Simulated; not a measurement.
**A two-dimensional sheet of C: a line through a two-coordinate scan**

One line of a two-coordinate grid on a two-dimensional sheet of C (2 atoms in the cell): lattice constant a of the sheet (both vectors scaled alike) is varied, at buckling: height of C1 above C2 = 0.000 Å.

Program: an electronic-structure code. Level of theory: DFT PBE+D3(BJ), scalar-relativistic, plane waves, PAW. These are calculated values, not measurements.

28 further runs of the same task are left out: 28 set aside as unsound or not needed.

## 1. The system as given

The structure is hexagonal, space group P6/mmm (No. 191). The conventional cell has a = 2.281 Å, b = 2.281 Å, c = 26.002 Å, α = 90.00°, β = 90.00°, γ = 120.00°. C (site symmetry -6m2) is surrounded by 3 C at 1.32 Å.

Structure file:

```cif
data_structure
_symmetry_space_group_name_H-M 'P 1'
_symmetry_Int_Tables_number 1
_cell_length_a 2.2810
_cell_length_b 2.2810
_cell_length_c 26.0024
_cell_angle_alpha 90.000
_cell_angle_beta 90.000
_cell_angle_gamma 120.000
_cell_volume 117.16
loop_
_atom_site_label
_atom_site_type_symbol
_atom_site_fract_x
_atom_site_fract_y
_atom_site_fract_z
_atom_site_occupancy
C1 C 0.66667 0.33333 0.50000 1
C2 C 0.33333 0.66667 0.50000 1
```

This is the geometry of the first run shown, built on a cell relaxed beforehand with the same method.

## 2. The scan

Atoms count from 1 in the order of the input.

The lattice constant and the buckling of a sheet are varied, nothing relaxed.

First coordinate, lattice constant a of the sheet (both vectors scaled alike): 8 values from 2.281 to 2.614 Å. Second coordinate, buckling: height of C1 above C2: 8 values from 0.000 to 1.000 Å.

Nothing else is relaxed. Points are written as (first, second).

## 3. Point (2.281 Å, 0.000 Å)

The sheet is isolated along c: the input cuts the Coulomb interaction between periodic copies.

File input.yaml:

```yaml
crystal:
  lattice:
    - [2.281, 0.0, 0.0]
    - [-1.1405, 1.975403946, 0.0]
    - [0.0, 0.0, 26.0024170307]
  atoms:
    - { symbol: C, position: [0.6666666667, 0.3333333333, 0.5] }
    - { symbol: C, position: [0.3333333333, 0.6666666667, 0.5] }
  periodic: [true, true, false]
basis:
  ecutwfc: 420
kpoints:
  mp_grid: { grid: [21, 21, 1] }
hamiltonian:
  xc: pbe
  pseudopotentials: { kind: paw, paw: { folder: soft_1 } }
  dispersion: d3bj
scf:
  occupations: { method: gaussian, width: 0.1 }
output:
  forces: true
  stress: true
  eigenvalues: true
```

On the command line:

```
$ dft run input.yaml --threads 1 --pin off --max-ram 3072MiB --backend cpu --events-out ev --progress --plain --runs-dir out
```

The program printed, shortened:

```text
Warning: RAYON_NUM_THREADS=1 ignored (pool sized by the plan → 1); use --threads N
[...]
Pseudopotentials: kind: paw
Pseudopotential: C, paw, valence charge 4, recommended cutoff 420 eV (normal), <dir>
Functional definition: PBE
[...]
Crystal: 2 atoms, lattice volume = 117.164 Å³
Basis set: ecut = 420 eV, 2271 PW (Γ), exchange–correlation on 32×32×360 points (8 copies of the dense FFT grid, shifted against one another)
Bands: 8, of which v1, the nominal top of the filled ones, is band 4 counted from 1 (3 counted from 0)
Symmetry: 24 space group operations
Space group: P6/mmm (ITA 191), of the structure as read, at distance tolerance 4.9e-5 Å
k-points: 48 of 441
[...]
SCF iter   1: F=—  HF=-503.332464 eV  |F-HF|=—  |Δ(HF+E_count)|=         —  Δρ=6.60e-2  dr2=4.77e0  ethr=3.10e-3  ⟨swp⟩=10.3  Hψ=4524  notcnv=0
[...]
SCF iter   6: F=-501.105027 eV  HF=-501.105027 eV  |F-HF|=1.32e-8  |Δ(HF+E_count)|=   2.75e-7  Δρ=5.75e-6  dr2=5.33e-8  ethr=1.25e-9  ⟨swp⟩=15.0  Hψ=4338  notcnv=0
[...]
SCF converged after 6 iterations
Free energy (F): -501.105027 eV
[...]
E sigma→0 (E₀):  -501.104772 eV
Entropy (-TS):   -0.000512 eV (-0.256 meV/atom)
Fermi energy:    -3.495199 eV
[...]
--- Forces (eV/Å), atoms counted from 1 ---
  atom   1  C      0.00000000     0.00000000     0.00000000
  atom   2  C      0.00000000    -0.00000000    -0.00000000
[...]
--- 2D stress c σ (N/m, compression-positive) ---
       45.243201      -0.000000       0.000000
       -0.000000      45.243201       0.000000
        0.000000       0.000000       0.000000
  P = ½ c Tr σ = 45.2432 N/m
--- Band table (eV; the first three rows and the last of 48) ---
  k-point 0: bands = ["-24.9702", "-12.8312", "-6.3630", "-6.3630", "-1.0231 (-1.0232°)", "-0.2112 (-0.2194°)", "0.3791", "0.5738"]
[...]
  ° read free of the cell's end (the report's vacuum.weakly_bound_levels)
```

It took 4.2 s on 1 thread of Arm Neoverse V1, shared host; peak memory 0.34 GiB.

Read from this run: work function 3.50 eV.

## 4. Grid point (2.328 Å, 0.000 Å)

input.yaml: that of step 3 with these lines changed.

```diff
@@ -2,4 +2,4 @@
   lattice:
-    - [2.281, 0.0, 0.0]
-    - [-1.1405, 1.975403946, 0.0]
+    - [2.328, 0.0, 0.0]
+    - [-1.164, 2.01610714, 0.0]
     - [0.0, 0.0, 26.0024170307]
```

On the command line:

```
$ dft run input.yaml --threads 1 --pin off --max-ram 3072MiB --backend cpu --events-out ev --progress --plain --runs-dir out
```

The program printed, shortened:

```text
[...]
SCF converged after 6 iterations
Free energy (F): -501.550791 eV
[...]
E sigma→0 (E₀):  -501.550535 eV
Entropy (-TS):   -0.000512 eV (-0.256 meV/atom)
Fermi energy:    -3.706390 eV
[...]
--- Forces (eV/Å), atoms counted from 1 ---
  atom   1  C      0.00000000     0.00000000     0.00000000
  atom   2  C      0.00000000    -0.00000000     0.00000000
[...]
--- 2D stress c σ (N/m, compression-positive) ---
       31.307051       0.000000       0.000000
        0.000000      31.307051       0.000000
        0.000000       0.000000       0.000000
  P = ½ c Tr σ = 31.3071 N/m
--- Band table (eV; the first three rows and the last of 48) ---
  k-point 0: bands = ["-24.6589", "-12.5676", "-6.6383", "-6.6383", "-1.0136 (-1.0137°)", "-0.2114 (-0.2196°)", "0.3821", "0.5773"]
[...]
  ° read free of the cell's end (the report's vacuum.weakly_bound_levels)
```

Wall time 4.8 s (1 thread of Arm Neoverse V1, shared host); peak memory 0.34 GiB.

From the log: work function 3.71 eV.

## 5. Grid point (2.423 Å, 0.000 Å)

input.yaml: that of step 4 with these lines changed.

```diff
@@ -2,4 +2,4 @@
   lattice:
-    - [2.328, 0.0, 0.0]
-    - [-1.164, 2.01610714, 0.0]
+    - [2.423, 0.0, 0.0]
+    - [-1.2115, 2.0983795534, 0.0]
     - [0.0, 0.0, 26.0024170307]
```

On the command line:

```
$ dft run input.yaml --threads 1 --pin off --max-ram 3072MiB --backend cpu --events-out ev --progress --plain --runs-dir out
```

The program printed, shortened:

```text
Warning: RAYON_NUM_THREADS=1 ignored (pool sized by the plan → 1); use --threads N
[...]
[... 3 set-up lines as earlier in the session ...]
[...]
Crystal: 2 atoms, lattice volume = 132.206 Å³
Basis set: ecut = 420 eV, 2493 PW (Γ), exchange–correlation on 36×36×360 points (8 copies of the dense FFT grid, shifted against one another)
Bands: 8, of which v1, the nominal top of the filled ones, is band 4 counted from 1 (3 counted from 0)
[... 1 set-up line as earlier in the session ...]
Space group: P6/mmm (ITA 191), of the structure as read, at distance tolerance 5.1e-5 Å
k-points: 48 of 441
[...]
SCF iter   1: F=—  HF=-503.377602 eV  |F-HF|=—  |Δ(HF+E_count)|=         —  Δρ=4.99e-2  dr2=3.04e0  ethr=3.10e-3  ⟨swp⟩=9.6  Hψ=4275  notcnv=0
[...]
SCF iter   6: F=-502.017414 eV  HF=-502.017414 eV  |F-HF|=9.65e-9  |Δ(HF+E_count)|=   4.81e-7  Δρ=3.07e-6  dr2=1.29e-8  ethr=1.25e-9  ⟨swp⟩=10.7  Hψ=2669  notcnv=0
[...]
SCF converged after 6 iterations
Free energy (F): -502.017414 eV
[...]
E sigma→0 (E₀):  -502.017158 eV
Entropy (-TS):   -0.000512 eV (-0.256 meV/atom)
Fermi energy:    -4.088858 eV
[...]
--- Forces (eV/Å), atoms counted from 1 ---
  atom   1  C      0.00000000     0.00000000     0.00000000
  atom   2  C      0.00000000    -0.00000000     0.00000000
[...]
--- 2D stress c σ (N/m, compression-positive) ---
        8.146588       0.000000       0.000000
        0.000000       8.146588       0.000000
        0.000000       0.000000       0.000000
  P = ½ c Tr σ = 8.1466 N/m
--- Band table (eV; the first three rows and the last of 48) ---
  k-point 0: bands = ["-24.0429", "-12.0745", "-7.1093", "-7.1093", "-0.9928 (-0.9929°)", "-0.2119 (-0.2201°)", "0.3874", "0.5832"]
[...]
  ° read free of the cell's end (the report's vacuum.weakly_bound_levels)
```

Run time: 4.9 s. Hardware: 1 thread of Arm Neoverse V1, shared host; peak memory 0.35 GiB.

Read from this run: work function 4.09 eV.

## 6. Variant: same input

input.yaml: that of step 5 with these lines changed.

```diff
@@ -21,3 +21,3 @@
   forces: true
+  eigenvalues: true
   stress: true
-  eigenvalues: true
```

On the command line:

```
$ dft run input.yaml --threads 1 --pin off --max-ram 3072MiB --backend cpu --events-out ev --progress --plain --runs-dir out
```

The program printed, shortened:

```text
Warning: RAYON_NUM_THREADS=1 ignored (pool sized by the plan → 1); use --threads N
[...]
[... 3 set-up lines as earlier in the session ...]
[...]
Crystal: 2 atoms, lattice volume = 132.206 Å³
Basis set: ecut = 420 eV, 2493 PW (Γ), exchange–correlation on 36×36×360 points (8 copies of the dense FFT grid, shifted against one another)
Bands: 8, of which v1, the nominal top of the filled ones, is band 4 counted from 1 (3 counted from 0)
[... 2 set-up lines as earlier in the session ...]
k-points: 48 of 441
[...]
SCF iter   1: F=—  HF=-503.377602 eV  |F-HF|=—  |Δ(HF+E_count)|=         —  Δρ=4.99e-2  dr2=3.04e0  ethr=3.10e-3  ⟨swp⟩=9.6  Hψ=4275  notcnv=0
[...]
SCF iter   6: F=-502.017414 eV  HF=-502.017414 eV  |F-HF|=9.65e-9  |Δ(HF+E_count)|=   4.81e-7  Δρ=3.07e-6  dr2=1.29e-8  ethr=1.25e-9  ⟨swp⟩=10.7  Hψ=2669  notcnv=0
[...]
SCF converged after 6 iterations
Free energy (F): -502.017414 eV
[...]
E sigma→0 (E₀):  -502.017158 eV
Entropy (-TS):   -0.000512 eV (-0.256 meV/atom)
Fermi energy:    -4.088858 eV
[...]
--- Forces (eV/Å), atoms counted from 1 ---
  atom   1  C      0.00000000     0.00000000     0.00000000
  atom   2  C      0.00000000    -0.00000000     0.00000000
[...]
--- 2D stress c σ (N/m, compression-positive) ---
        8.146588       0.000000       0.000000
        0.000000       8.146588       0.000000
        0.000000       0.000000       0.000000
  P = ½ c Tr σ = 8.1466 N/m
--- Band table (eV; the first three rows and the last of 48) ---
  k-point 0: bands = ["-24.0429", "-12.0745", "-7.1093", "-7.1093", "-0.9928 (-0.9929°)", "-0.2119 (-0.2201°)", "0.3874", "0.5832"]
[...]
  ° read free of the cell's end (the report's vacuum.weakly_bound_levels)
```

Run time: 4.9 s. Hardware: 1 thread of Arm Neoverse V1, shared host; peak memory 0.35 GiB.

| run | ending | energy change | gap (eV) | force (eV/Å) | cycles | time |
| --- | --- | --- | --- | --- | --- | --- |
| step 5 | converged | 0 | 0.00 | 0.00 | 6 | 4.9 s |
| variant | converged | 0.0 meV/atom | 0.00 | 0.00 | 6 | 4.9 s |

Energy and cycle count are those of the reference, so the change (incidental keys) left the result and the number of cycles as they were.

## 7. The run at (2.471 Å, 0.000 Å)

input.yaml: that of step 5 with these lines changed.

```diff
@@ -2,4 +2,4 @@
   lattice:
-    - [2.423, 0.0, 0.0]
-    - [-1.2115, 2.0983795534, 0.0]
+    - [2.471, 0.0, 0.0]
+    - [-1.2355, 2.1399487728, 0.0]
     - [0.0, 0.0, 26.0024170307]
@@ -23 +23,5 @@
   eigenvalues: true
+  write_density: true
+  write_potential: true
+  elf: true
+  volumetric_format: npy
```

On the command line:

```
$ dft run input.yaml --threads 1 --pin off --max-ram 3072MiB --backend cpu --events-out ev --progress --plain --runs-dir out
```

The program printed:

```text
Warning: RAYON_NUM_THREADS=1 ignored (pool sized by the plan → 1); use --threads N
Engine: dft, aarch64-unknown-linux-gnu
[... 3 set-up lines as earlier in the session ...]
  parameter kappa = 0.804
  parameter beta = 0.06672455060314922
  exchange = pbe_x(kappa = kappa, mu = beta*pi^2/3)
  correlation = pbe_c(beta = beta)
Crystal: 2 atoms, lattice volume = 137.496 Å³
Basis set: ecut = 420 eV, 2601 PW (Γ), exchange–correlation on 36×36×360 points (8 copies of the dense FFT grid, shifted against one another)
Bands: 8, of which v1, the nominal top of the filled ones, is band 4 counted from 1 (3 counted from 0)
[... 1 set-up line as earlier in the session ...]
Space group: P6/mmm (ITA 191), of the structure as read, at distance tolerance 5.2e-5 Å
k-points: 48 of 441
Non-local potential: C, projectors of the file, l = 0: 2, l = 1: 2, l = 2: 1
PAW form: soft (Blöchl's): semilocal exchange-correlation on the pseudo side does not see the compensation charge
PAW one-centre angular grid: C, 110 points (default); XC on 64 Gauss nodes
Initial density: superposition of atomic densities (neutral atoms: chi_scale 0, normalization atom)
Initial wavefunctions: pseudopotential atomic-orbital guess
Functional: x = pbe(κ = 0.804, μ = 0.2195149727645171), c = pbe(β = 0.06672455060314922)
SCF iter   1: F=—  HF=-503.200117 eV  |F-HF|=—  |Δ(HF+E_count)|=         —  Δρ=4.54e-2  dr2=2.60e0  ethr=3.10e-3  ⟨swp⟩=9.4  Hψ=4207  notcnv=0
preconditioner: auto → LDOS  [metal: Δε(μ)=0.000 eV  Ē_g=18.521 eV  σ=0.100 eV  W_gap=0.00  n_scr=14 (ndim 8)  ℏωp=9.0 eV  f_vac=0.817  D(μ)=0.10/eV (n_scr^D=2)  β→1.0]
SCF iter   2: F=—  HF=-502.237599 eV  |F-HF|=—  |Δ(HF+E_count)|=   9.63e-1  Δρ=1.61e-2  dr2=3.95e-1  ethr=3.10e-3  ⟨swp⟩=4.2  Hψ=1572  notcnv=0
SCF iter   3: F=—  HF=-502.061924 eV  |F-HF|=—  |Δ(HF+E_count)|=   1.76e-1  Δρ=1.00e-3  dr2=1.26e-3  ethr=3.10e-3  ⟨swp⟩=3.8  Hψ=1326  notcnv=0
SCF iter   4: F=—  HF=-502.061193 eV  |F-HF|=—  |Δ(HF+E_count)|=   7.31e-4  Δρ=8.04e-5  dr2=5.19e-6  ethr=1.58e-5  ⟨swp⟩=3.3  Hψ=971  notcnv=0
SCF iter   5: F=—  HF=-502.061224 eV  |F-HF|=—  |Δ(HF+E_count)|=   3.17e-5  Δρ=1.48e-5  dr2=3.17e-7  ethr=1.25e-9  ⟨swp⟩=21.3  Hψ=5401  notcnv=0
SCF iter   6: F=-502.061225 eV  HF=-502.061225 eV  |F-HF|=9.70e-9  |Δ(HF+E_count)|=   2.95e-7  Δρ=2.08e-6  dr2=5.25e-9  ethr=1.25e-9  ⟨swp⟩=15.5  Hψ=3520  notcnv=0
SCF 1 converged in 6 iterations: F = -502.061225 eV  dr2 = 5.25e-9
WARN: The output density's exchange-correlation potential varies sharply where the density is thin. Do not read a vacuum level from v_tot or v_xc, or from such a field of the output density. On a cell that repeats whose density bears no net charge and no dipole along the vacuum's axis use v_es (v_loc + v_h of the components); under efield.dipole_correction with no amplitude use v_es + v_field, which holds any external_charges[].barrier, or the levels of the report's work_function block, which leave it out; under a non-zero efield.amplitude the vacuum is tilted and has no level; on a cell that repeats and bears such a dipole with no correction it is tilted too, and efield.dipole_correction with no amplitude gives each side of its ramp a level where efield: is served; in a cell that repeats whose density bears a net charge (total_charge, or a fill off its count) it is curved and has none; of a slab under crystal.periodic whose density bears no net charge use v_es, which has a level on each side, short of where the two are joined; of another it falls or rises all the way out and has none; of a slab beside external_charges read slab_vacuum_level instead, which it has where they leave it neutral. The grid or the basis barely resolves most such structure, and the values can differ between equally converged runs; as a rule a tighter scf.convergence.dr2_threshold does not remove it. Where the density itself ripples (under the LDA too) a higher basis.ecutwfc lessens it. The files hold the spikes' plane waves up to the density's cutoff. Files: v_tot_of_output_density and the like, and their columns of v_z.tsv (output.write_potential); v_xc_of_output_density and the like, and their columns of v_comp_z.tsv (output.write_potential_components). Measured: with its Gaussian average of σ = 0.25 Å subtracted twice, the exchange-correlation potential is over 0.1 eV at 6 of the grid points where the equally averaged density (valence and model cores) is under 1e-3 e/Å³, and 0.150 eV at the most among them, at an averaged density of 1.5e-7 e/Å³. See output.write_potential in the manual, Limitations
SCF converged after 6 iterations
Free energy (F): -502.061225 eV
Harris-Foulkes:  -502.061225 eV  (|F-HF|=9.70e-9)
Internal energy: -502.060713 eV  (E = F + TS)
E sigma→0 (E₀):  -502.060969 eV
Entropy (-TS):   -0.000512 eV (-0.256 meV/atom)
Fermi energy:    -4.261837 eV
--- Per-component energies (eV) ---
  E_band       = -107.116168
  E_kinetic    = 176.531288
  E_local      = -6708.433609  (includes V_loc(G=0)·N_el)
  E_nonlocal   = 46.796831
  E_hartree    = 3254.529383
  E_xc         = -93.757539
  E_vxc        = -115.434766  (∫ρ·V_xc dr)
  E_paw        = -200.154287  (= ΣΔE_a)
  E_vpaw       = -15.632752  (= ΣTr[D̂ρ^β])
  E_aug_tail   = 0.000033  (compensation charges beyond the density's cutoff)
  E_ewald      = 3022.604109
  E_disp       = -0.176922  (pairwise vdW)
  E_smearing   = -0.000512  (= −TS)
  E_closure    = -0.000000  (closes the sum)
  Σ components = -502.061225   (vs F -502.061225, Δ=0.00e0)
--- Forces (eV/Å), atoms counted from 1 ---
  atom   1  C      0.00000000     0.00000000     0.00000000
  atom   2  C      0.00000000    -0.00000000     0.00000000
  max |Σ_I F_I| component: 7.40e-17 eV/Å
--- 2D stress c σ (N/m, compression-positive) ---
       -0.913476      -0.000000       0.000000
        0.000000      -0.913476       0.000000
        0.000000       0.000000       0.000000
  P = ½ c Tr σ = -0.9135 N/m
--- Band table (eV; the first three rows and the last of 48) ---
  k-point 0: bands = ["-23.7397", "-11.8439", "-7.3086", "-7.3086", "-0.9816 (-0.9817°)", "-0.2120 (-0.2203°)", "0.3892", "0.5850"]
  k-point 1: bands = ["-23.6864", "-11.7800", "-7.5286", "-7.4239", "-0.9092 (-0.9093°)", "-0.1386 (-0.1468°)", "0.4634", "0.6590"]
  k-point 2: bands = ["-23.5266", "-11.5890", "-8.1455", "-7.7397", "-0.6920 (-0.6921°)", "0.0817 (0.0737°)", "0.6859", "0.8808"]
  k-point 47: bands = ["-16.8517", "-16.8517", "-14.7877", "-4.2618", "-4.2618", "6.3462", "8.5631", "8.5631"]
  ° read free of the cell's end (the report's vacuum.weakly_bound_levels)
```

It took 7 s on 1 thread of Arm Neoverse V1, shared host; peak memory 0.36 GiB.

This gives work function 4.26 eV.

Plane-averaged electrostatic potential energy of an electron across the slab, counted from the Fermi level:

z (Å), V (eV) and a bar:
```
     7.22       4.26 ##############################
     7.51       4.26 ##############################
     7.80       4.26 ##############################
     8.09       4.26 ##############################
     8.38       4.26 ##############################
     8.67       4.26 ##############################
     8.96       4.26 ##############################
     9.25       4.26 ##############################
     9.53       4.26 ##############################
     9.82       4.26 ##############################
    10.11       4.26 ##############################
    10.40       4.25 ##############################
    10.69       4.24 ##############################
    10.98       4.19 ##############################
    11.27       4.08 ##############################
    11.56       3.75 #############################
    11.85       2.88 #############################
    12.13       0.52 ##########################
    12.42      -6.57 ###################
    12.71     -19.54 ######
    13.00     -25.87 
    13.29     -19.54 ######
    13.58      -6.57 ###################
    13.87       0.52 ##########################
    14.16       2.88 #############################
    14.45       3.75 #############################
    14.73       4.08 ##############################
    15.02       4.19 ##############################
    15.31       4.24 ##############################
    15.60       4.25 ##############################
    15.89       4.26 ##############################
    16.18       4.26 ##############################
    16.47       4.26 ##############################
    16.76       4.26 ##############################
    17.05       4.26 ##############################
    17.33       4.26 ##############################
    17.62       4.26 ##############################
    17.91       4.26 ##############################
    18.20       4.26 ##############################
    18.49       4.26 ##############################
    18.78       4.26 ##############################
```

Density in a lattice plane of the grid's cell (edges 2.47 and 2.47 Å, at 0.500 of the third edge), which holds C.

Values in e/Å³, 12 rows by 12 columns:
```
0.19 0.28 0.50 0.90 1.45 1.89 1.89 1.45 0.91 0.50 0.28 0.19
0.33 0.50 0.83 1.31 1.77 1.97 1.80 1.33 0.84 0.51 0.33 0.28
0.63 0.90 1.31 1.64 1.74 1.77 1.68 1.33 0.91 0.63 0.51 0.50
1.11 1.45 1.77 1.74 1.61 1.74 1.77 1.47 1.13 0.91 0.84 0.91
1.64 1.89 1.97 1.77 1.74 1.94 1.92 1.69 1.47 1.33 1.33 1.45
1.89 1.89 1.80 1.68 1.77 1.92 1.95 1.92 1.77 1.68 1.80 1.89
1.64 1.45 1.33 1.33 1.47 1.69 1.92 1.94 1.74 1.77 1.97 1.89
1.11 0.91 0.84 0.91 1.13 1.47 1.77 1.74 1.61 1.74 1.77 1.45
0.63 0.50 0.51 0.63 0.91 1.33 1.68 1.77 1.74 1.64 1.31 0.90
0.33 0.28 0.33 0.51 0.84 1.33 1.80 1.97 1.77 1.31 0.83 0.50
0.19 0.19 0.28 0.50 0.91 1.45 1.89 1.89 1.45 0.90 0.50 0.28
0.15 0.19 0.33 0.63 1.11 1.64 1.89 1.64 1.11 0.63 0.33 0.19
```
Columns run along the first of these edges and rows up along the second, over one cell in 12 and 12 even steps from the bottom left corner. Atoms in the plane (fractional): C at (0.67, 0.33), C at (0.33, 0.67).

ELF in the same plane.

Values, 12 rows by 12 columns:
```
0.06 0.15 0.37 0.62 0.79 0.87 0.87 0.80 0.63 0.38 0.16 0.06
0.22 0.37 0.51 0.57 0.58 0.58 0.60 0.60 0.53 0.37 0.22 0.16
0.51 0.62 0.57 0.35 0.17 0.18 0.38 0.58 0.62 0.51 0.37 0.38
0.78 0.79 0.58 0.17 0.04 0.20 0.55 0.77 0.77 0.62 0.53 0.63
0.90 0.87 0.58 0.18 0.20 0.53 0.83 0.89 0.77 0.58 0.60 0.80
0.93 0.87 0.60 0.38 0.55 0.83 0.92 0.83 0.55 0.38 0.60 0.87
0.90 0.80 0.60 0.58 0.77 0.89 0.83 0.53 0.20 0.18 0.58 0.87
0.78 0.63 0.53 0.62 0.77 0.77 0.55 0.20 0.04 0.17 0.58 0.79
0.51 0.38 0.37 0.51 0.62 0.58 0.38 0.18 0.17 0.35 0.57 0.62
0.22 0.16 0.22 0.37 0.53 0.60 0.60 0.58 0.58 0.57 0.51 0.37
0.06 0.06 0.16 0.38 0.63 0.80 0.87 0.87 0.79 0.62 0.37 0.15
0.03 0.06 0.22 0.51 0.78 0.90 0.93 0.90 0.78 0.51 0.22 0.06
```
Columns run along the first of these edges and rows up along the second, over one cell in 12 and 12 even steps from the bottom left corner. Atoms in the plane (fractional): C at (0.67, 0.33), C at (0.33, 0.67).

Both are smooth fields of the valence electrons: close to the nuclei they are not physical.

Maxima of ELF outside the ion cores: 0.93 on the C–C line, 0.7 Å from C.

[end of part 1 of 2]
